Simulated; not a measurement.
# LaSi3Ir (I4mm): relaxation of cell and ions

What cell does LaSi3Ir (I4mm) relax to? A script is to give a relaxation of cell and ions; the system is LaSi3Ir (I4mm).

Computed with the Python package of the program. Level of theory: DFT LDA, plane waves, PAW.

### 1 The structure

Symmetry: I4mm, No. 107, tetragonal system. Conventional cell: a = 4.278 Å, b = 4.278 Å, c = 9.830 Å, α = 90.00°, β = 90.00°, γ = 90.00°. La (site symmetry 4mm) has 12 Si at 3.15 to 3.34 Å and 5 Ir at 3.39 Å as nearest neighbours. Si (site symmetry 4mm) is surrounded by 1 Ir at 2.40 Å and 4 Si at 2.60 Å and 4 La at 3.15 Å. Ir (site symmetry 4mm) has 5 Si at 2.38 to 2.40 Å as nearest neighbours.

The script holds or builds the structure itself.

### 2 Script

run_vcrelax.py reads:

```python
# -*- coding: utf-8 -*-
import dft as az
from ase import Atoms
from ase.neighborlist import neighbor_list
import matplotlib.pyplot as plt
import numpy as np
from pymatgen.core import Structure
from scipy.ndimage import map_coordinates

SMEARING = 'cold'
SIGMA = 0.15
XC = 'lda'
FMAX = 0.005

def edges_and_angles(cell):
    cell = np.asarray(cell)
    a, b, c = np.linalg.norm(cell, axis=1)
    cosines = cell[1] @ cell[2] / (b * c), cell[0] @ cell[2] / (a * c), cell[0] @ cell[1] / (a * b)
    return (a, b, c, *np.degrees(np.arccos(cosines)))

xtal = (
    az.Lattice.from_parameters(5.771297, 5.771297, 5.771297, alpha=136.49138, beta=136.49138, gamma=63.22156)
    .atom('La', (0.0, 0.0, 0.0))
    .atom('Si', (0.7615, 0.2615, 0.5))
    .atom('Si', (0.2615, 0.7615, 0.5))
    .atom('Si', (0.4112, 0.4112, 0.0))
    .atom('Ir', (0.6553, 0.6553, 0.0))
)

job = (
    xtal.calculation()
    .occupations(SMEARING, width=SIGMA)
    .functional(XC)
    .kpoints(8)
    .relax(force_tolerance=FMAX, pressure=30)
    .density()
)
steps = []


def collect(event):
    if event['event'] == 'relax_step':
        steps.append(event['data'])


res = job.session().plan().execute(on_event=collect)
summary = res.report
for s in steps:
    flag = '' if s['accepted'] else '  (rejected)'
    print('step %2d  E = %.5f eV  largest force component = %.4f eV/A%s' % (s['step'], s['lagrangian_ev'], s['allowed_force_max_ev_ang'], flag))

first, last = steps[0], steps[-1]
symbols = [site.symbol for site in res.lattice.sites]
print(f'energy gained {first["lagrangian_ev"] - last["lagrangian_ev"]:.4f} eV in {len(steps) - 1} steps')
for label, vectors in (('before', first['cell_ang']), ('after', res.lattice.cell_ang)):
    print(label, 'a b c (A) {:.4f} {:.4f} {:.4f}  angles {:.2f} {:.2f} {:.2f}'.format(*edges_and_angles(vectors)), f' V = {abs(np.linalg.det(vectors)):.3f} A^3')
print('final stress xx yy zz (GPa, compression positive):', np.round(np.diag(summary['stress_gpa']), 3) + 0.0)

final = Atoms(symbols, positions=last['positions_ang'], cell=res.lattice.cell_ang, pbc=True)
i, j, d = neighbor_list('ijd', final, 4.5)
print('neighbours within 1.15 times the shortest distance of each atom (A)')
for atom in range(len(final)):
    near = [m for m in np.argsort(d) if i[m] == atom]
    shell = [m for m in near if d[m] < 1.15 * d[near[0]]]
    print(f'{symbols[atom]}{atom} ({len(shell)}):', ', '.join(f'{symbols[j[m]]} {d[m]:.3f}' for m in shell))

change = np.array(last['positions_ang']) @ np.linalg.inv(last['cell_ang']) - np.array(first['positions_ang']) @ np.linalg.inv(first['cell_ang'])
moved = np.linalg.norm(change @ np.array(last['cell_ang']), axis=1)
print('displacement within the cell, strain taken out (A):', ' '.join(f'{s}:{d:.3f}' for s, d in zip(symbols, moved)))

fig, (top, bottom) = plt.subplots(2, 1, sharex=True, figsize=(4.5, 4))
top.plot([s['lagrangian_ev'] - last['lagrangian_ev'] for s in steps], 'o-')
top.set_ylabel('E - E(final) (eV)')
bottom.semilogy([max(s['allowed_force_max_ev_ang'], 1e-6) for s in steps], 's-')
bottom.set(xlabel='step', ylabel='largest force (eV/A)')
fig.tight_layout()
fig.savefig('relax.png', dpi=100)

print('relaxed fractional positions')
for site in res.lattice.sites:
    print(f'  {site.symbol:2s}', ' '.join(f'{v % 1:8.5f}' for v in np.round(site.position_frac, 5)))

print('%-22s %14.5f eV' % ('F = E - TS', summary['free_energy_ev']))
print('%-22s %14.5f eV' % ('E', summary['internal_energy_ev']))
print('%-22s %14.5f eV' % ('Harris-Foulkes', summary['harris_foulkes_ev']))
print('%-22s %14.5f eV' % ('Fermi level', summary['fermi_energy_ev']))

final = Structure(res.lattice.cell_ang, [s.symbol for s in res.lattice.sites], [s.position_frac for s in res.lattice.sites])
rho = res.density()
total = sum(channel.density_e_per_ang3 for channel in rho.channels[:2])
grid_cell = np.asarray(rho.fft_grid_basis) @ res.lattice.cell_ang
partner = min(final.get_neighbors(final[0], 5.0), key=lambda n: n.nn_distance)
line = np.linspace(final[0].coords, partner.coords, 13)
points = (line @ np.linalg.inv(grid_cell)) * rho.dims
values = map_coordinates(total, points.T, order=3, mode='grid-wrap')
print(f'from {final[0].specie} to {partner.specie}, {partner.nn_distance:.3f} A')
for t, value in zip(np.linspace(0, partner.nn_distance, 13), values):
    print(f'{t:7.3f} A  {value:9.4f} e/A^3')

terms = summary['components']
print({name: round(terms[name], 3) for name in ('e_kinetic', 'e_hartree', 'e_xc', 'e_local', 'e_nonlocal', 'e_ewald', 'e_paw') if name in terms})
```

### 3 Launch

The run is started by

```bash
$ python run_vcrelax.py
```

The program printed:

```text
DeckWarning: basis.ecutwfc = 420 eV, auto-derived from the records' recommended cutoffs: set by La (normal level)
step  1  E = -19570.01345 eV  largest force component = 0.2497 eV/A
step  2  E = -19569.40789 eV  largest force component = 0.5595 eV/A
step  3  E = -19568.88941 eV  largest force component = 0.5889 eV/A
step  4  E = -19568.95705 eV  largest force component = 0.1252 eV/A
step  5  E = -19569.03891 eV  largest force component = 0.0309 eV/A
step  6  E = -19569.02917 eV  largest force component = 0.0085 eV/A
step  7  E = -19569.03057 eV  largest force component = 0.0001 eV/A
step  8  E = -19569.02805 eV  largest force component = 0.0003 eV/A
energy gained -0.9854 eV in 7 steps
before a b c (A) 5.7713 5.7713 5.7713  angles 136.49 136.49 63.22  V = 89.951 A^3
after a b c (A) 5.4680 5.4680 5.4680  angles 137.12 137.12 62.26  V = 74.806 A^3
final stress xx yy zz (GPa, compression positive): [29.995 29.986 29.981]
neighbours within 1.15 times the shortest distance of each atom (A)
La0 (17): Si 2.964, Si 2.964, Si 2.964, Si 2.964, Si 2.980, Si 2.980, Si 2.980, Si 2.980, Ir 3.140, Ir 3.140, Ir 3.140, Ir 3.140, Si 3.178, Si 3.178, Si 3.178, Si 3.178, Ir 3.314
Si1 (4): Ir 2.284, Ir 2.284, Si 2.395, Si 2.395
Si2 (4): Ir 2.284, Ir 2.284, Si 2.395, Si 2.395
Si3 (5): Ir 2.258, Si 2.395, Si 2.395, Si 2.395, Si 2.395
Ir4 (5): Si 2.258, Si 2.284, Si 2.284, Si 2.284, Si 2.284
displacement within the cell, strain taken out (A): La:0.020 Si:0.043 Si:0.043 Si:0.040 Ir:0.067
relaxed fractional positions
  La  0.00216  0.00216  0.00000
  Si  0.76611  0.26611  0.50000
  Si  0.26611  0.76611  0.50000
  Si  0.40695  0.40695  0.00000
  Ir  0.64817  0.64817  0.00000
F = E - TS               -19569.02805 eV
E                        -19569.02819 eV
Harris-Foulkes           -19569.02805 eV
Fermi level                  16.55037 eV
from La to Si, 2.964 A
  0.000 A     1.3849 e/A^3
  0.247 A     1.4440 e/A^3
  0.494 A     1.6772 e/A^3
  0.741 A     1.5136 e/A^3
  0.988 A     0.8453 e/A^3
  1.235 A     0.3717 e/A^3
  1.482 A     0.2303 e/A^3
  1.729 A     0.2492 e/A^3
  1.976 A     0.3358 e/A^3
  2.223 A     0.3905 e/A^3
  2.470 A     0.2769 e/A^3
  2.717 A     0.1081 e/A^3
  2.964 A     0.0454 e/A^3
{'e_kinetic': 970.171, 'e_hartree': 918.058, 'e_xc': -584.573, 'e_local': -2244.735, 'e_nonlocal': 263.665, 'e_ewald': -3234.386, 'e_paw': -15658.217}
```

(Warnings from the package without file and line.)

It took 2.2 min on 1 thread of Arm Neoverse V1, shared host; peak memory 0.45 GiB.

### 4 The run's own record

From the engine's report, whether the script printed it or not:

```csv
item,value
SCF cycles in all,43
k-points solved,59
plane waves,1459
bands,25
valence electrons,40
free energy (eV),-19569.02805
Fermi level (eV),16.550
"lowest empty less highest filled level on the mesh, by band count (eV)",-1.951
pressure (GPa; positive when compressed),29.99
```

### 5 The relaxation, step by step

The steps of the relaxation:

```csv
step,energy from step 1 (eV/cell),largest force component (eV/Å),pressure (GPa),volume (Å³)
1,0.0000,0.2497,-3.96,89.95
2,0.6056,0.5595,23.34,77.34
3,1.1240,0.5889,32.54,74.22
4,1.0564,0.1252,31.00,74.43
5,0.9745,0.0309,29.83,74.85
6,0.9843,0.0085,30.04,74.80
7,0.9829,0.0001,30.01,74.81
8,0.9854,0.0003,29.99,74.81
```

Step 1 is the start. Step 8 repeats the geometry before it on a plane-wave basis chosen anew for that cell, so its energy need not be comparable with the rows above.

Lengths and angles in the start's conventional setting:

«Before» is this run's own start.

|  | before | after | change |
| --- | --- | --- | --- |
| a (Å) | 4.278 | 3.998 | -6.6 % |
| b (Å) | 4.278 | 3.998 | -6.6 % |
| c (Å) | 9.830 | 9.361 | -4.8 % |
| volume (Å³/atom) | 17.99 | 14.96 | -16.8 % |
| shortest distance (Å) | 2.380 | 2.258 | -5.1 % |
| space group (0.01 Å) | I4mm | I4mm | same |

The run keeps the 8 symmetry operations of the start, so it could not have lowered the symmetry.

Under a set pressure the enthalpy E + pV is minimised, so E itself may rise.

### 6 Summary of results

| quantity | value |
| --- | --- |
| free energy | -19569.0281 eV (-3913.8056 eV/atom) |
| moves of the relaxation | 6 |
| last largest force component | 0.0003 eV/Å |
| relaxed conventional cell | a = 3.998 Å, b = 3.998 Å, c = 9.361 Å, α = 90.00°, β = 90.00°, γ = 90.00° |
| space group at the end | I4mm |

What this shows: The volume shrank by 16.8 % over 6 moves under the 30 GPa asked, and the space group stayed I4mm. The energy terms are those on the plane-wave grid, with the one-centre PAW part apart; the terms shown are only some of the summands, so they needn't add up to F. Under cold or Methfessel-Paxton smearing the entropy term is a generalised one and can be negative. Part of the cell is held or a pressure is applied, so the end point needn't be the zero-pressure lattice. At a fixed pressure a relaxation lowers the enthalpy F + PV, while F alone can rise. For a metal this k-point mesh is coarse: on a finer one energies can move by several to tens of meV an atom and pressures by half a GPa or more, differences at one mesh by less. An absolute Fermi energy rests on an arbitrary zero of the periodic potential and has no direct meaning. Energies along a relaxation are free energies. Rows at an unchanged volume are solved on a plane-wave basis chosen afresh for that cell, so the energy jumps there and such rows are no steps of the walk. Edges and angles that the script prints are those of the cell as typed, here a primitive one. Symmetry holds the cell in this phase, whether or not it is the stable one at this pressure. Spin-orbit coupling, which matters for elements this heavy, is left out. Grid values close to the nuclei reflect the PAW or pseudopotential construction, not the all-electron fields.
